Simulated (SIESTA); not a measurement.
RbHgO, 6 atoms in the cell. The cell holds a slab with vacuum, 6 atoms: a = 4.130 Å, b = 4.130 Å, c = 22.095 Å, α = 90.00°, β = 90.00°, γ = 90.00°. 

* Program: SIESTA 5.4.2
* Task: single point
* Functional: PBE
* Potentials or basis: PseudoDojo 0.4 standard (PBE files)
* Basis: DZP (energy shift 0.003 Ry; two zetas on semicore shells; d shell added on Rb)
* Grid cutoff: 800 Ry
* Energy shift: 0.003 Ry
* k mesh: 7 × 7 × 1
* Occupations: fermi-dirac, width 0.05 eV
* Spin: no spin polarisation
* dipole correction: yes

Potentials or basis: PseudoDojo 0.4 standard (PBE files), DZP (energy shift 0.003 Ry; two zetas on semicore shells; d shell added on Rb).

Run with:

```sh
$ siesta < RbHgO.fdf > RbHgO.out 2>&1
```

Hardware: 1 thread of AMD EPYC 9R45 96-Core Processor (Zen 5) (shared host).

How long does it take, and how much memory?

It took 82 s on 1 thread of AMD EPYC 9R45 96-Core Processor (Zen 5), with other jobs on the host, peak memory 0.74 GiB. Counts: scf iterations 14, k points 25, bands 108.
